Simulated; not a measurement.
# RbCeTe2 (R-3m): a series of runs

The runs below take RbCeTe2 through relaxation of cell and atoms, single point, with BLYP+D3(BJ), BLYP+D4, PBE.

Everything below comes from runs of the program. Logs are shortened: lines on timing, memory, paths and dates and some standing lists are left out, and cuts for length are marked.

### 1 Starting point

The structure is trigonal, space group R-3m (No. 166). Conventional cell: a = 4.652 Å, b = 4.652 Å, c = 25.336 Å, α = 90.00°, β = 90.00°, γ = 120.00°. Around Ce (site symmetry -3m) lie 6 Te at 3.21 Å. Around Te (site symmetry 3m) lie 3 Ce at 3.21 Å and 3 Rb at 3.65 Å. Rb (site symmetry -3m) has 6 Te at 3.65 Å as nearest neighbours.

### 2 Relaxation of cell and atoms, BLYP+D3(BJ), collinear spin, ferromagnetic start

Contents of input.yaml:

```yaml
crystal:
  lattice:
    - [2.3259, 1.3428589911, 8.4453333333]
    - [-2.3259, 1.3428589911, 8.4453333333]
    - [0.0, -2.6857179822, 8.4453333333]
  atoms:
    - { symbol: Ce, position: [0.0, 0.0, 0.0], spin: 1.0 }
    - { symbol: Te, position: [0.73604, 0.73604, 0.73604] }
    - { symbol: Te, position: [0.26396, 0.26396, 0.26396] }
    - { symbol: Rb, position: [0.5, 0.5, 0.5] }
hamiltonian:
  xc: blyp
  pseudopotentials: { kind: paw }
  dispersion: d3bj
magnetization:
  spin_polarized: true
kpoints:
  mp_grid: { grid: [7, 7, 7] }
scf:
  occupations: { method: fermi_dirac, width: 0.05 }
output:
  forces: true
  stress: true
  write_density: true
  write_potential: true
  elf: true
  volumetric_format: npy
relax:
  f_tol: 0.01
  max_steps: 40
  cell: { stress_tol: 0.05 }
```

Potentials or basis: built-in PAW.

Run with:

```bash
$ dft run input.yaml --threads 2 --pin off --max-ram 5632MiB --backend cpu --events-out ev --progress --plain --runs-dir out
```

Log:

```text
Warning: RAYON_NUM_THREADS=2 ignored (pool sized by the plan → 2); use --threads N
basis.fft_grid_basis auto: the FFT boxes are laid along the combinations [[1, -1, 0], [0, 1, 0], [0, -1, 1]] of the cell's own vectors, 4.652, 8.862 and 4.652 Å long. The dense box has 32×60×32 points. Along the cell's own vectors, as sized, it would have 60×60×60, 3.52 times as many. Of the 12 symmetry operations that the crystal satisfies within crystal.symmetry.tolerance (time reversal apart; of a slab, those that keep its plane) the dense box along the cell's own vectors carries 12, and the one as laid loses 8 of those. basis.fft_grid_basis: typed keeps the cell's own vectors: state it where this run's energies or levels are differenced outside the engine with another run's, or held beside a run that keeps those vectors. Those combinations have planes normal to reciprocal vector 3, as the cell's own vectors have. Each planar average written beside output.write_density, output.write_potential has a row for each plane of the box: 32. The volumetric files lie along those combinations, not along the cell's own vectors: a cube or XSF file states them, and fields.json those of NumPy files.
band count auto-derived: 37 (N_el = 53.0; filled up to band 27; 33 by the electrons, moments and atoms)
Engine: dft, x86_64-unknown-linux-gnu
Pseudopotentials: kind: paw
Pseudopotential: Ce, paw, valence charge 12, recommended cutoff 420 eV (normal), Ce.paw
Pseudopotential: Te, paw, valence charge 16, recommended cutoff 420 eV (normal), Te.paw
Pseudopotential: Rb, paw, valence charge 9, recommended cutoff 420 eV (normal), Rb.paw
Functional definition: BLYP
  parameter beta = 0.0042
  parameter a = 0.04918
  parameter b = 0.132
  parameter c = 0.2533
  parameter d = 0.349
  exchange = b88_x(beta = beta)
  correlation = lyp_c(a = a, b = b, c = c, d = d)
Crystal: 4 atoms, lattice volume = 158.267 Å³
Basis set: ecut = 420 eV, 3125 PW (Γ), FFT grids on a1−a2, a2, −a2+a3, exchange–correlation on 64×120×64 points (8 copies of the dense FFT grid, shifted against one another)
Bands: 37, of which v1, the nominal top of the filled ones, is band 27 counted from 1 (26 counted from 0)
Symmetry: 12 space group operations
Space group: R-3m (ITA 166), of the structure as read, at distance tolerance 5.4e-5 Å
Magnetic group: BNS 166.97 (UNI 1327), of the structure as read, at distance tolerance 5.4e-5 Å
k-points: 44 of 343
Non-local potential: Ce, projectors of the file, l = 0: 3, l = 1: 2, l = 2: 2, l = 3: 3
Non-local potential: Te, projectors of the file, l = 0: 2, l = 1: 2, l = 2: 2, l = 3: 2
Non-local potential: Rb, projectors of the file, l = 0: 3, l = 1: 2, l = 2: 2
PAW form: soft (Blöchl's): semilocal exchange-correlation on the pseudo side does not see the compensation charge
PAW frozen core: Ce, regenerated for the run's functional, and the local potential with it (the file was generated under x = pbe(κ = 0.804, μ = 0.2195149727645171), c = pbe(β = 0.06672455060314922))
PAW frozen core: Te, regenerated for the run's functional, and the local potential with it (the file was generated under x = pbe(κ = 0.804, μ = 0.2195149727645171), c = pbe(β = 0.06672455060314922))
PAW frozen core: Rb, regenerated for the run's functional, and the local potential with it (the file was generated under x = pbe(κ = 0.804, μ = 0.2195149727645171), c = pbe(β = 0.06672455060314922))
PAW one-centre angular grid: Ce, 590 points (default); XC on 64 Gauss nodes
PAW one-centre angular grid: Te, 590 points (default); XC on 64 Gauss nodes
PAW one-centre angular grid: Rb, 110 points (default); XC on 64 Gauss nodes
Initial density: superposition of atomic densities (chi_scale 0.1, normalization cell, long waves kept (reshape's long-wave potential 0.07 eV rms))
Starting moments: Σ|m| = 1 μB on 1 of 4 sites
Initial wavefunctions: pseudopotential atomic-orbital guess
Functional: x = b88, c = lyp
SCF iter   1: F=—  HF=-23878.527023 eV  |F-HF|=—  |Δ(HF+E_count)|=         —  Δρ=4.69e-2 (↑2.74e-2 ↓4.69e-2)  dr2=4.66e0  dr2_m=2.88e-1  M=0.847 μB ∫|m|=0.881 μB  β_m=0.30  ethr=3.10e-3  ⟨swp⟩=7.0  Hψ=14280  notcnv=0
Mixer restart at iter 1: flushing history
preconditioner: auto → Kerker (q_TF=auto, 2.274 Å⁻¹)  [metal: Δε(μ)=0.005 eV  Ē_g=5.795 eV  σ=0.050 eV  W_gap=0.03  n_scr=30 (ndim 8)  ℏωp=12.2 eV  f_vac=0.003  D(μ)=10.78/eV (n_scr^D=122)]
spin=Collinear: Kerker preconditioning applied to the charge; magnetization (m = ρ↑ − ρ↓) channel mixes plain (no charge-response kernel on spin).
SCF iter   2: F=—  HF=-23877.973384 eV  |F-HF|=—  |Δ(HF+E_count)|=   5.54e-1  Δρ=3.38e-2 (↑1.66e-2 ↓3.38e-2)  dr2=2.27e0  dr2_m=1.77e-1  M=0.894 μB ∫|m|=0.934 μB  β_m=0.56  ethr=3.10e-3  ⟨swp⟩=3.0  Hψ=6308  notcnv=0  defer=1
SCF iter   3: F=—  HF=-23877.599124 eV  |F-HF|=—  |Δ(HF+E_count)|=   3.74e-1  Δρ=8.60e-3 (↑8.60e-3 ↓6.03e-3)  dr2=2.87e-1  dr2_m=4.41e-2  M=0.992 μB ∫|m|=1.065 μB  β_m=0.78  ethr=3.10e-3  ⟨swp⟩=3.9  Hψ=6490  notcnv=0
SCF iter   4: F=—  HF=-23878.087987 eV  |F-HF|=—  |Δ(HF+E_count)|=         —  Δρ=1.07e-2 (↑1.07e-2 ↓1.44e-3)  dr2=9.60e-2  dr2_m=3.94e-2  M=1.000 μB ∫|m|=1.114 μB  β_m=1.00  ethr=5.42e-4  ⟨swp⟩=3.6  Hψ=6901  notcnv=0
Mixer restart at iter 4: flushing history
SCF iter   5: F=—  HF=-23877.898545 eV  |F-HF|=—  |Δ(HF+E_count)|=   1.89e-1  Δρ=1.81e-3 (↑1.81e-3 ↓9.05e-4)  dr2=1.90e-2  dr2_m=9.64e-4  M=1.000 μB ∫|m|=1.129 μB  β_m=0.78  ethr=9.43e-5  ⟨swp⟩=3.6  Hψ=6646  notcnv=0
SCF iter   6: F=—  HF=-23877.901633 eV  |F-HF|=—  |Δ(HF+E_count)|=   3.09e-3  Δρ=9.02e-4 (↑9.02e-4 ↓5.98e-4)  dr2=8.91e-3  dr2_m=1.63e-4  M=1.000 μB ∫|m|=1.133 μB  β_m=0.89  ethr=3.58e-5  ⟨swp⟩=2.1  Hψ=4837  notcnv=0
[... 50 lines left out ...]
SCF 4 converged in 6 iterations: F = -23877.910253 eV  dr2 = 3.75e-9
relax step   4: F+E_penalty+E_count = -23877.91025279 eV  Δ(F+E_penalty+E_count) = -9.626e-5 eV  max|allowed force component| = 7.846e-3 eV/Å  Δτ_max = 0.0037 Å  P = +0.039 GPa  Ω = 154.678 Å³  energy of the carried Pulay correction = +4.095e-4 eV  (6 SCF iters, dr2 threshold 2.26e-8 eV, accepted)
Initial wavefunctions: pseudopotential atomic-orbital guess (no wavefunctions were taken with the density)
iter 1 solved again at ethr=1.17e-7 eV; its pass at ethr=3.10e-3 eV (dr2=6.21e-5 eV) is discarded
SCF iter   1: F=—  HF=-23877.909848 eV  |F-HF|=—  |Δ(HF+E_count)|=         —  Δρ=1.12e-5 (↑1.08e-5 ↓1.12e-5)  dr2=1.09e-7  dr2_m=4.40e-9  M=1.000 μB ∫|m|=1.133 μB  β_m=0.65  ethr=1.17e-7  ⟨swp⟩=4.2  Hψ=24377  notcnv=0
preconditioner: auto → Resta (q_TF=auto, 2.282 Å⁻¹)  ε∞=4.6  [insulator: Δε(μ)=0.325 eV  Ē_g=7.579 eV  σ=0.050 eV  W_gap=0.92  n_scr=30 (ndim 8)  ℏωp=14.3 eV  f_vac=0.062  D(μ)=1.08/eV (n_scr^D=2)  ε∞_Penn≈4.6]
spin=Collinear: Resta preconditioning applied to the charge; magnetization (m = ρ↑ − ρ↓) channel mixes plain (no charge-response kernel on spin).
SCF iter   2: F=—  HF=-23877.909848 eV  |F-HF|=—  |Δ(HF+E_count)|=   3.98e-7  Δρ=4.18e-6 (↑4.02e-6 ↓4.18e-6)  dr2=1.98e-8  dr2_m=8.47e-10  M=1.000 μB ∫|m|=1.133 μB  β_m=0.57  ethr=2.06e-10  ⟨swp⟩=3.2  Hψ=7540  notcnv=0
SCF iter   3: F=—  HF=-23877.909848 eV  |F-HF|=—  |Δ(HF+E_count)|=   2.37e-8  Δρ=1.08e-6 (↑1.07e-6 ↓1.08e-6)  dr2=1.75e-9  dr2_m=7.20e-11  M=1.000 μB ∫|m|=1.133 μB  β_m=0.69  ethr=3.74e-11  ⟨swp⟩=2.0  Hψ=4568  notcnv=0
SCF iter   4: F=—  HF=-23877.909848 eV  |F-HF|=—  |Δ(HF+E_count)|=   1.87e-9  Δρ=1.00e-7 (↑1.00e-7 ↓1.00e-7)  dr2=5.23e-11  dr2_m=2.44e-13  M=1.000 μB ∫|m|=1.133 μB  β_m=0.78  ethr=3.30e-12  ⟨swp⟩=2.0  Hψ=4691  notcnv=0
SCF iter   5: F=—  HF=-23877.909848 eV  |F-HF|=—  |Δ(HF+E_count)|=  5.46e-11  Δρ=3.72e-8 (↑3.72e-8 ↓3.58e-8)  dr2=8.74e-12  dr2_m=3.53e-14  M=1.000 μB ∫|m|=1.133 μB  β_m=0.89  ethr=1.00e-12  ⟨swp⟩=1.5  Hψ=3300  notcnv=0
SCF iter   6: F=-23877.909848 eV  HF=-23877.909848 eV  |F-HF|=7.28e-12  |Δ(HF+E_count)|=  7.28e-12  Δρ=3.61e-8 (↑3.61e-8 ↓1.64e-8)  dr2=6.86e-12  dr2_m=1.53e-13  M=1.000 μB ∫|m|=1.133 μB  ethr=1.00e-12  ⟨swp⟩=5.8  Hψ=16640  notcnv=0
SCF 5 converged in 6 iterations: F = -23877.909848 eV  dr2 = 6.86e-12
relax step   5: F+E_penalty+E_count = -23877.90984776 eV  Δ(F+E_penalty+E_count) = +4.050e-4 eV  max|allowed force component| = 7.868e-3 eV/Å  Δτ_max = 0.0000 Å  P = +0.038 GPa  Ω = 154.678 Å³  stress off target by 4.23e-2 GPa  SCF on the basis re-selected at this cell (its energy is not comparable with the rows above)  (6 SCF iters)
basis re-selected at this cell: Δ(F+E_penalty+E_count) = +4.050e-4 eV, ΔP = -0.001 GPa vs the last step (what re-selecting the basis moved, of the pressure what is left beyond the Pulay correction that the steps carried, after the strain that the cell walked since its last selection, with what the two solves' SCF thresholds leave and, on support functions, any second-order correction that the steps lacked; it is no measure of the basis error at this ecutwfc). This SCF's stress stands 4.23e-2 GPa from its target on what of the cell is left free (relax.cell.stress_tol is 5.00e-2 GPa) and its largest allowed force component is 7.87e-3 eV/Å (relax.f_tol is 1.00e-2 eV/Å): within both
SCF converged after 6 iterations
Magnetization: 1.0000 μB (27.0000 up, 26.0000 down)
Absolute magnetization: 1.1176 μB (∫|ρ↑−ρ↓|, with the PAW one-centre terms)
Spin contamination: 0.0063 ħ² per cell (⟨S²⟩ above its minimum at these occupations)
Per-site moments (μB) at R_I (Å): [(1.0139943705779395, 1.3199394572370549), (-0.0195758664128556, 1.3199394572370549), (-0.019575866412855657, 1.3199394572370577), (-0.0017989473835854112, 1.4844403628234801)]
Free energy (F): -23877.909848 eV
Harris-Foulkes:  -23877.909848 eV  (|F-HF|=7.28e-12)
Internal energy: -23877.896449 eV  (E = F + TS)
E sigma→0 (E₀):  -23877.903148 eV
Entropy (-TS):   -0.013399 eV (-3.350 meV/atom)
Fermi energy:    8.376115 eV
--- Per-component energies (eV) ---
  E_band       = -658.459076
  E_kinetic    = 922.180702
  E_local      = -4234.633964  (includes V_loc(G=0)·N_el)
  E_nonlocal   = -478.515120
  E_hartree    = 2237.690119
  E_xc         = -592.376391
  E_vxc        = -579.283278  (∫ρ·V_xc dr)
  E_paw        = -17502.523841  (= ΣΔE_a)
  E_vpaw       = -763.587208  (= ΣTr[D̂ρ^β])
  E_aug_tail   = -0.000385  (compensation charges beyond the density's cutoff)
  E_ewald      = -4226.593315
  E_disp       = -3.257416  (pairwise vdW)
  E_core_change = 0.133162  (= ΣΔE_core)
  E_smearing   = -0.013399  (= −TS)
  E_closure    = 0.000000  (closes the sum)
  Σ components = -23877.909848   (vs F -23877.909848, Δ=0.00e0)
--- Forces (eV/Å), atoms counted from 1 ---
  atom   1  Ce    -0.00000000     0.00000000    -0.00000000
  atom   2  Te     0.00000000     0.00000000     0.00786817
  atom   3  Te     0.00000000    -0.00000000    -0.00786817
  atom   4  Rb     0.00000000    -0.00000000     0.00000000
  max |Σ_I F_I| component: 3.47e-18 eV/Å
--- Stress (GPa, compression-positive) ---
        0.042309       0.000000      -0.000000
        0.000000       0.042309      -0.000000
       -0.000000      -0.000000       0.030189
  P = ⅓ Tr σ = 0.0383 GPa (0.383 kbar)
--- Band table (eV; the first three rows and the last of 88) ---
  k-point 0 ↑: bands = ["-27.9182", "-27.9182", "-27.9181", "-27.9181", "-27.9080", "-27.9079", "-27.9052", "-27.9052", "-27.9049", "-27.9049", "-26.8081", "-19.2927", "-9.6982", "-9.5590", "-9.5590", "-3.6221", "-3.3424", "-3.3424", "-2.8630", "-1.9577", "4.5763", "5.7815", "5.7815", "6.7211", "6.9817", "6.9817", "8.1437", "8.9860", "8.9860", "8.9997", "9.0419", "9.0419", "9.0460", "9.6509", "9.6509", "9.7258", "10.5149"]
  k-point 1 ↑: bands = ["-27.9194", "-27.9183", "-27.9181", "-27.9180", "-27.9080", "-27.9078", "-27.9052", "-27.9051", "-27.9049", "-27.9048", "-26.8051", "-19.2908", "-9.6853", "-9.5998", "-9.5662", "-3.5912", "-3.4281", "-3.3514", "-2.6997", "-2.0328", "4.7778", "5.6337", "5.8349", "6.3916", "6.7737", "6.8379", "8.1516", "8.7584", "8.8524", "8.8867", "8.9784", "8.9916", "9.0503", "9.5767", "10.0408", "10.0802", "11.0289"]
  k-point 2 ↑: bands = ["-27.9221", "-27.9183", "-27.9182", "-27.9179", "-27.9078", "-27.9077", "-27.9052", "-27.9049", "-27.9049", "-27.9046", "-26.7986", "-19.2865", "-9.6929", "-9.6517", "-9.5825", "-3.5815", "-3.4880", "-3.3714", "-2.4237", "-2.1680", "5.0913", "5.3956", "5.6917", "5.9199", "6.5999", "6.6252", "8.1780", "8.6066", "8.7095", "8.7139", "8.9527", "8.9984", "9.0786", "9.3181", "10.6155", "10.6757", "11.2761"]
  k-point 43 ↓: bands = ["-27.9222", "-27.9214", "-27.9212", "-27.9211", "-27.9111", "-27.9110", "-27.9084", "-27.9083", "-27.9081", "-27.9080", "-26.3547", "-19.2916", "-9.3448", "-9.2601", "-9.2237", "-3.6645", "-3.4134", "-3.3520", "-2.4170", "-2.2758", "5.1426", "5.3638", "5.8693", "6.4706", "6.5358", "6.8284", "9.2054", "9.2588", "9.2638", "9.2943", "9.3164", "9.4050", "9.6328", "9.9463", "10.2790", "10.6122", "11.0097"]
--- Relaxed structure (4 steps of the walk, 4 accepted, 1 SCFs on fresh bases) ---
  F+E_penalty+E_count = -23877.90984776 eV   max|allowed force component| = 7.868e-3 eV/Å   (the final SCF, on the basis selected at the relaxed cell)
  cell:  # Å, volume = 154.6778 Å³
    - [2.311162102334453, 1.3343500619236592, 8.35942575446697]
    - [-2.311162102334453, 1.3343500619236592, 8.35942575446697]
    - [4.992882675754473e-35, -2.6687001238473167, 8.35942575446697]
  atoms:
    - { symbol: Ce, position: [-7.274801441556012e-20, -7.274801441556012e-20, -7.274801441556018e-20] }
    - { symbol: Te, position: [0.7370674824573527, 0.7370674824573527, 0.7370674824573528] }
    - { symbol: Te, position: [0.2629325175426469, 0.2629325175426469, 0.26293251754264696] }
    - { symbol: Rb, position: [0.4999999999999999, 0.4999999999999999, 0.5] }
```

It took 61 s on 2 threads of Intel Xeon Platinum 8375C at 2.90GHz (Ice Lake), shared host; peak memory 0.83 GiB.

Results:

```yaml
Free_energy: -23877.9098 eV
Relaxed_volume: 38.67 Å³/atom
Relaxed_cell: a = 8.775 Å, b = 8.775 Å, c = 8.775 Å, α = 30.54°, β = 30.54°, γ = 30.54°
Space_group_after_relaxing_to_0.05_Å: R-3m (No. 166)
Energy_gained_by_relaxing: 1.8 meV/atom
Ionic_steps: 5
Pressure_after_relaxing: 0.0 GPa
Net_moment: 1.00 μB per cell
Absolute_moment: 1.12 μB per cell
Site_moments: Ce +1.01; Te -0.02; Rb -0.00 μB
```

The path:
```csv
step,energy change (eV),largest force (eV/Å),volume (Å³)
1,0.0000,0.0586,158.27
2,-0.0066,0.0316,155.81
3,-0.0075,0.0190,154.85
4,-0.0076,0.0078,154.68
5,-0.0072,0.0079,154.68
```

Final structure:
```cif
data_structure
_symmetry_space_group_name_H-M 'P 1'
_symmetry_Int_Tables_number 1
_cell_length_a 8.7751
_cell_length_b 8.7751
_cell_length_c 8.7751
_cell_angle_alpha 30.541
_cell_angle_beta 30.541
_cell_angle_gamma 30.541
_cell_volume 154.68
loop_
_atom_site_label
_atom_site_type_symbol
_atom_site_fract_x
_atom_site_fract_y
_atom_site_fract_z
_atom_site_occupancy
Ce1 Ce 0.00000 0.00000 0.00000 1
Te1 Te 0.73707 0.73707 0.73707 1
Te2 Te 0.26293 0.26293 0.26293 1
Rb1 Rb 0.50000 0.50000 0.50000 1
```

Caveat: the magnetic or orbital state may not be the lowest; the plane-wave basis is chosen anew once the cell has moved, so the energies of steps on either side of that aren't comparable; spin-orbit coupling is left out, which moves the levels of the heavy elements; without U or exact exchange the f levels are misplaced, which can shift volumes; the PAW data sets come from PBE, with cores solved anew for the run's functional, which leaves a small shift of forces and pressure.

[end of part 1 of 2]
